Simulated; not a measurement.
# CdH₆O₂Si₂: single points with varied inputs

How do the results and run time of CdH₆O₂Si₂ respond when the settings are drawn wide?

Computed with an electronic-structure code, Gaussian basis. Level: the settings change from run to run.

## 1. The relaxed structure

The structure was relaxed beforehand with PBE0-D4 in a triple-zeta def2 set. Cd takes a core potential in def2 sets; no spin-orbit term is included.

11 atoms, charge 0, spin multiplicity 1.

Atoms are counted from 1 here; the program's logs count them from 0.

Bond lengths: Si1–O2 1.627 Å, Si1–H6 1.493 Å, Si1–H7 1.493 Å, Si1–H8 1.487 Å, O2–Cd3 1.946 Å, Cd3–O4 1.946 Å, O4–Si5 1.627 Å, Si5–H9 1.493 Å, Si5–H10 1.493 Å, Si5–H11 1.487 Å. Angles: O2–Si1–H6 111.8°, O2–Si1–H7 111.9°, O2–Si1–H8 108.9°, H6–Si1–H7 106.9°, H6–Si1–H8 108.6°, H7–Si1–H8 108.6°, Si1–O2–Cd3 134.5°, O2–Cd3–O4 174.4°, Cd3–O4–Si5 134.5°, O4–Si5–H9 111.8°, O4–Si5–H10 111.9°, O4–Si5–H11 108.9°, H9–Si5–H10 107.0°, H9–Si5–H11 108.5°, H10–Si5–H11 108.6°.

## 2. rPW86-PBE/x2c-TZVPPall

Options: charge +1, multiplicity 2, a grid of angular degree 11, D3(BJ) with three-body dispersion, high accuracy.

in.yaml reads:

```yaml
crystal:
  periodic: [false, false, false]
  atoms:
    - {symbol: Si, position_ang: [-1.243300, 2.707494, -1.042325]}
    - {symbol: O, position_ang: [-0.487161, 1.379180, -1.599804]}
    - {symbol: Cd, position_ang: [0.071780, -0.306982, -0.805011]}
    - {symbol: O, position_ang: [0.646380, -2.061065, -0.188228]}
    - {symbol: Si, position_ang: [1.227839, -2.641094, 1.216255]}
    - {symbol: H, position_ang: [-0.490317, 3.346565, 0.077784]}
    - {symbol: H, position_ang: [-2.608823, 2.394236, -0.525663]}
    - {symbol: H, position_ang: [-1.368842, 3.691298, -2.150055]}
    - {symbol: H, position_ang: [0.278555, -2.414414, 2.346567]}
    - {symbol: H, position_ang: [2.518133, -1.991562, 1.594289]}
    - {symbol: H, position_ang: [1.455747, -4.103667, 1.076200]}
basis:
  gaussian: {orbitals: x2c-TZVPPall, final_grid: {core_spheres: 5, valence_spheres: 4, degree: 11}}
total_charge: 1
magnetization: {spin_polarized: true, initial_magnetization: 1}
hamiltonian: {xc: {name: rPW86-PBE}, dispersion: d3bjatm}
accuracy: high
output: {forces: true}
```

On the command line:

```sh
$ dft run in.yaml --threads 2 --pin off --events-out ev --progress --plain --max-ram 22528MiB --backend cuda --devices 0, --max-vram 18GiB
```

Output (excerpt; [...] marks lines left out):

```text
Functional definition: rPW86-PBE
  name "rPW86-PBE"
  cite "Murray, Lee & Langreth, J. Chem. Theory Comput. 5, 2754 (2009) doi:10.1021/ct900365q"
  cite "Perdew, Burke & Ernzerhof, Phys. Rev. Lett. 77, 3865 (1996) doi:10.1103/PhysRevLett.77.3865"
  parent pbe
[...]
5271 factors; integrals over basis functions are off by at most 9.6e-8 eV
[...]
mean field -172263.27925395 eV, -6330.5587483383 hartree, gradient 2.6e-8 eV, S^2 0.753098; 7 other end points of the search recorded, 0 dependent functions left out
[...]
reference -172263.27928968 eV, -6330.5587496511 hartree; 49, 48 occupied and 260, 261 virtual orbitals, 5271 factors
Total energy: -172263.51041927 eV, -6330.5672435070 hartree
Relativity: scalar
Atom 0 at    -1.243300     2.707494    -1.042325 Å, force    -0.291310     1.905717    -0.364399 eV/Å
Atom 1 at    -0.487161     1.379180    -1.599804 Å, force    -0.028964    -0.475835    -0.484379 eV/Å
Atom 2 at     0.071780    -0.306982    -0.805011 Å, force     0.008673    -0.041131    -0.106040 eV/Å
Atom 3 at     0.646380    -2.061065    -0.188228 Å, force     0.137966     0.038303    -0.667311 eV/Å
Atom 4 at     1.227839    -2.641094     1.216255 Å, force     0.206810    -1.650715     1.047030 eV/Å
Atom 5 at    -0.490317     3.346565     0.077784 Å, force     0.088629    -0.165049     0.303424 eV/Å
Atom 6 at    -2.608823     2.394236    -0.525663 Å, force    -0.122751    -0.304947     0.223557 eV/Å
Atom 7 at    -1.368842     3.691298    -2.150055 Å, force    -0.009482    -0.186567     0.055601 eV/Å
Atom 8 at     0.278555    -2.414414     2.346567 Å, force    -0.116948     0.320768     0.097019 eV/Å
Atom 9 at     2.518133    -1.991562     1.594289 Å, force     0.111489     0.383934    -0.020407 eV/Å
Atom 10 at     1.455747    -4.103667     1.076200 Å, force     0.015888     0.175522    -0.084094 eV/Å
Dipole moment:    -0.036457     0.162578     0.425268 e Å
```

Wall time 19 s (1 × H100 (card shared with other runs) with 2 threads of AMD EPYC 7R13, shared host); peak host memory 1.4 GiB.

Largest force 1.966 eV/Å, ⟨S²⟩ 0.753.

## 3. B2PLYP/def2-SVPD

Options: density fitting with def2-universal-jkfit, the search for lower states set to full.

in.yaml, as its differences from that of step 2:

```diff
@@ -15,7 +15,5 @@
 basis:
-  gaussian: {orbitals: x2c-TZVPPall, final_grid: {core_spheres: 5, valence_spheres: 4, degree: 11}}
-total_charge: 1
-magnetization: {spin_polarized: true, initial_magnetization: 1}
-hamiltonian: {xc: {name: rPW86-PBE}, dispersion: d3bjatm}
-accuracy: high
+  gaussian: {orbitals: def2-SVPD, fitting: {mean_field: def2-universal-jkfit}}
+hamiltonian: {xc: {name: B2PLYP}}
+scf: {lower_state_search: full}
 output: {forces: true}
```

On the command line:

```sh
$ dft run in.yaml --threads 2 --pin off --events-out ev --progress --plain --max-ram 22528MiB --backend cpu
```

Output (excerpt; [...] marks lines left out):

```text
Functional definition: B2PLYP
  name "B2PLYP"
  cite "Grimme, J. Chem. Phys. 124, 034108 (2006) doi:10.1063/1.2148954"
  cite "Becke, Phys. Rev. A 38, 3098 (1988) doi:10.1103/PhysRevA.38.3098"
  cite "Lee, Yang & Parr, Phys. Rev. B 37, 785 (1988) doi:10.1103/PhysRevB.37.785"
[...]
773 factors; integrals over basis functions are off by at most 3.5e-1 eV
[...]
mean field -24481.26948680 eV, -899.6700596396 hartree, gradient 4.2e-6 eV, S^2 0.000000; 2 other end points of the search recorded, 0 dependent functions left out
12 core orbitals not correlated, not the lowest: weight in the atoms' cores, before any rotation towards them, 1.000 or more for the frozen orbitals, at most 0.000 for the correlated occupied ones
reference -24481.26971342 eV, -899.6700679674 hartree; 23, 23 occupied and 141, 141 virtual orbitals, 773 factors
[...]
Atom 1 at    -0.487161     1.379180    -1.599804 Å, force     0.437176    -0.658793    -0.512996 eV/Å
Atom 2 at     0.071780    -0.306982    -0.805011 Å, force     0.003725    -0.015894    -0.041738 eV/Å
Atom 3 at     0.646380    -2.061065    -0.188228 Å, force    -0.312893     0.128023    -0.878665 eV/Å
Atom 4 at     1.227839    -2.641094     1.216255 Å, force     0.459125    -0.521891     1.071261 eV/Å
Atom 5 at    -0.490317     3.346565     0.077784 Å, force     0.005577    -0.005201    -0.000875 eV/Å
Atom 6 at    -2.608823     2.394236    -0.525663 Å, force     0.002220    -0.006322    -0.003857 eV/Å
Atom 7 at    -1.368842     3.691298    -2.150055 Å, force    -0.004664     0.004901     0.001534 eV/Å
Atom 8 at     0.278555    -2.414414     2.346567 Å, force    -0.004524     0.003722    -0.004808 eV/Å
Atom 9 at     2.518133    -1.991562     1.594289 Å, force    -0.001841     0.002557    -0.006949 eV/Å
Atom 10 at     1.455747    -4.103667     1.076200 Å, force     0.004249    -0.002592     0.004913 eV/Å
Dipole moment:    -0.001225     0.005650     0.014821 e Å
```

It took 25 s on 2 threads of AMD EPYC 7R13, shared host.

Largest force 1.278 eV/Å, dipole 0.08 D.

## 4. r2SCAN50/def2-SVPD

Options: D4 dispersion.

in.yaml, as its differences from that of step 3:

```diff
@@ -15,5 +15,4 @@
 basis:
-  gaussian: {orbitals: def2-SVPD, fitting: {mean_field: def2-universal-jkfit}}
-hamiltonian: {xc: {name: B2PLYP}}
-scf: {lower_state_search: full}
+  gaussian: {orbitals: def2-SVPD}
+hamiltonian: {xc: {name: r2SCAN50}, dispersion: d4}
 output: {forces: true}
```

The command is unchanged.

Output (excerpt; [...] marks lines left out):

```text
Functional definition: r2SCAN50
  name "r2SCAN50"
  cite "Bursch, Neugebauer, Ehlert & Grimme, J. Chem. Phys. 156, 134105 (2022) doi:10.1063/5.0086040"
  cite "Furness, Kaplan, Ning, Perdew & Sun, J. Phys. Chem. Lett. 11, 8208 (2020) doi:10.1021/acs.jpclett.0c02405"
  cite "Furness, Kaplan, Ning, Perdew & Sun, J. Phys. Chem. Lett. 11, 9248 (2020) doi:10.1021/acs.jpclett.0c03077"
  parent r2scan
[...]
1710 factors; integrals over basis functions are off by at most 8.2e-4 eV
[...]
mean field -24499.73181106 eV, -900.3485375418 hartree, gradient 2.8e-5 eV, S^2 0.000000; 0 other end points of the search recorded, 0 dependent functions left out
[...]
reference -24499.73182234 eV, -900.3485379563 hartree; 35, 35 occupied and 141, 141 virtual orbitals, 1710 factors
Total energy: -24499.81214820 eV, -900.3514898774 hartree
[...]
Atom 1 at    -0.487161     1.379180    -1.599804 Å, force     0.120588    -0.285082     0.063371 eV/Å
Atom 2 at     0.071780    -0.306982    -0.805011 Å, force     0.011114    -0.048217    -0.126323 eV/Å
Atom 3 at     0.646380    -2.061065    -0.188228 Å, force    -0.111373     0.248571    -0.159271 eV/Å
Atom 4 at     1.227839    -2.641094     1.216255 Å, force     0.158251    -0.290741     0.299055 eV/Å
Atom 5 at    -0.490317     3.346565     0.077784 Å, force    -0.036156    -0.062172    -0.066581 eV/Å
Atom 6 at    -2.608823     2.394236    -0.525663 Å, force     0.095569    -0.002190    -0.031673 eV/Å
Atom 7 at    -1.368842     3.691298    -2.150055 Å, force    -0.011710    -0.037605     0.094024 eV/Å
Atom 8 at     0.278555    -2.414414     2.346567 Å, force     0.049787     0.004935    -0.084441 eV/Å
Atom 9 at     2.518133    -1.991562     1.594289 Å, force    -0.090188    -0.024069    -0.038641 eV/Å
Atom 10 at     1.455747    -4.103667     1.076200 Å, force    -0.000036     0.090884     0.045620 eV/Å
Dipole moment:    -0.002347     0.010564     0.027690 e Å
```

Wall time 12 s (2 threads of AMD EPYC 7R13, shared host).

Largest force 0.446 eV/Å, dipole 0.14 D.

## 5. BLYP/def2-TZVP

This run has multiplicity 3, atoms shaken by 0.15 Å, D3(BJ) with three-body dispersion, high accuracy.

in.yaml reads:

```yaml
crystal:
  periodic: [false, false, false]
  atoms:
    - {symbol: Si, position_ang: [-1.382520, 2.970220, -0.834608]}
    - {symbol: O, position_ang: [-0.753163, 1.222134, -1.692067]}
    - {symbol: Cd, position_ang: [-0.227745, -0.289496, -0.780374]}
    - {symbol: O, position_ang: [0.676843, -2.146441, -0.121249]}
    - {symbol: Si, position_ang: [1.004636, -2.448302, 1.189292]}
    - {symbol: H, position_ang: [-0.502044, 3.302160, -0.251908]}
    - {symbol: H, position_ang: [-2.760972, 2.249674, -0.893939]}
    - {symbol: H, position_ang: [-1.178246, 3.667649, -2.202509]}
    - {symbol: H, position_ang: [-0.082661, -2.475985, 2.414444]}
    - {symbol: H, position_ang: [2.539411, -2.100162, 1.715275]}
    - {symbol: H, position_ang: [1.491019, -4.132642, 1.020520]}
basis:
  gaussian: {orbitals: def2-TZVP}
magnetization: {spin_polarized: true, initial_magnetization: 2}
hamiltonian: {xc: {name: BLYP}, dispersion: d3bjatm}
accuracy: high
output: {forces: true}
```

The command is unchanged.

Output (excerpt; [...] marks lines left out):

```text
Functional definition: BLYP
  name "BLYP"
  cite "Becke, Phys. Rev. A 38, 3098 (1988) doi:10.1103/PhysRevA.38.3098"
  cite "Lee, Yang & Parr, Phys. Rev. B 37, 785 (1988) doi:10.1103/PhysRevB.37.785"
[...]
3996 factors; integrals over basis functions are off by at most 2.7e-8 eV
[...]
mean field -24504.52775131 eV, -900.5247850952 hartree, gradient 2.2e-8 eV, S^2 2.006840; 6 other end points of the search recorded, 0 dependent functions left out
[...]
reference -24504.52782349 eV, -900.5247877478 hartree; 36, 34 occupied and 176, 178 virtual orbitals, 3996 factors
Total energy: -24505.05376942 eV, -900.5441159042 hartree
Atom 0 at    -1.382520     2.970220    -0.834608 Å, force   -12.374870    -6.558446   -12.778252 eV/Å
Atom 1 at    -0.753163     1.222134    -1.692067 Å, force    -1.752837     5.595658    -1.409847 eV/Å
Atom 2 at    -0.227745    -0.289496    -0.780374 Å, force     1.038594    -3.785059     2.210882 eV/Å
Atom 3 at     0.676843    -2.146441    -0.121249 Å, force    -3.537263     3.865504   -13.892992 eV/Å
Atom 4 at     1.004636    -2.448302     1.189292 Å, force     4.697862    -5.599854    15.311613 eV/Å
Atom 5 at    -0.502044     3.302160    -0.251908 Å, force    12.507032     4.488569     9.891876 eV/Å
Atom 6 at    -2.760972     2.249674    -0.893939 Å, force     0.672722     0.713401     0.932583 eV/Å
Atom 7 at    -1.178246     3.667649    -2.202509 Å, force    -0.476657    -0.031633     0.853128 eV/Å
Atom 8 at    -0.082661    -2.475985     2.414444 Å, force     1.148570     0.266011    -1.227072 eV/Å
Atom 9 at     2.539411    -2.100162     1.715275 Å, force    -1.484407    -0.012199    -0.327579 eV/Å
Atom 10 at     1.491019    -4.132642     1.020520 Å, force    -0.438746     1.058049     0.435660 eV/Å
Dipole moment:    -0.117364     0.279132     0.345661 e Å
```

It took 49 s on 2 threads of AMD EPYC 7R13, shared host; peak memory 1.3 GiB.

Largest force 18.959 eV/Å, dipole 2.21 D, ⟨S²⟩ 2.007.

## 6. PBE-QIDH/def2-TZVP

Set apart from the defaults: charge +1, multiplicity 2.

in.yaml reads:

```yaml
crystal:
  periodic: [false, false, false]
  atoms:
    - {symbol: Si, position_ang: [-1.243300, 2.707494, -1.042325]}
    - {symbol: O, position_ang: [-0.487161, 1.379180, -1.599804]}
    - {symbol: Cd, position_ang: [0.071780, -0.306982, -0.805011]}
    - {symbol: O, position_ang: [0.646380, -2.061065, -0.188228]}
    - {symbol: Si, position_ang: [1.227839, -2.641094, 1.216255]}
    - {symbol: H, position_ang: [-0.490317, 3.346565, 0.077784]}
    - {symbol: H, position_ang: [-2.608823, 2.394236, -0.525663]}
    - {symbol: H, position_ang: [-1.368842, 3.691298, -2.150055]}
    - {symbol: H, position_ang: [0.278555, -2.414414, 2.346567]}
    - {symbol: H, position_ang: [2.518133, -1.991562, 1.594289]}
    - {symbol: H, position_ang: [1.455747, -4.103667, 1.076200]}
basis:
  gaussian: {orbitals: def2-TZVP}
total_charge: 1
magnetization: {spin_polarized: true, initial_magnetization: 1}
hamiltonian: {xc: {name: PBE-QIDH}}
```

Same command.

Output (excerpt; [...] marks lines left out):

```text
Functional definition: PBE-QIDH
  name "PBE-QIDH"
  cite "Brémond, Sancho-García, Pérez-Jiménez & Adamo, J. Chem. Phys. 141, 031101 (2014) doi:10.1063/1.4890314"
  cite "Perdew, Burke & Ernzerhof, Phys. Rev. Lett. 77, 3865 (1996) doi:10.1103/PhysRevLett.77.3865"
[...]
1511 factors; integrals over basis functions are off by at most 1.2e-3 eV
[...]
mean field -24474.37625299 eV, -899.4167379694 hartree, gradient 7.6e-6 eV, S^2 0.765758; 4 other end points of the search recorded, 0 dependent functions left out
12 core orbitals not correlated, not the lowest: weight in the atoms' cores, before any rotation towards them, 1.000 or more for the frozen orbitals, at most 0.000 for the correlated occupied ones
reference -24474.37627221 eV, -899.4167386758 hartree; 23, 22 occupied and 177, 178 virtual orbitals, 1511 factors
second order -35.22162384 eV of doubles, -0.00000000 eV of singles
Total energy: -24486.11681349 eV, -899.8481956098 hartree
```

Run time: 62 s. Hardware: 2 threads of AMD EPYC 7R13, shared host; peak memory 0.95 GiB.

⟨S²⟩ 0.766.

[end of part 1 of 2]
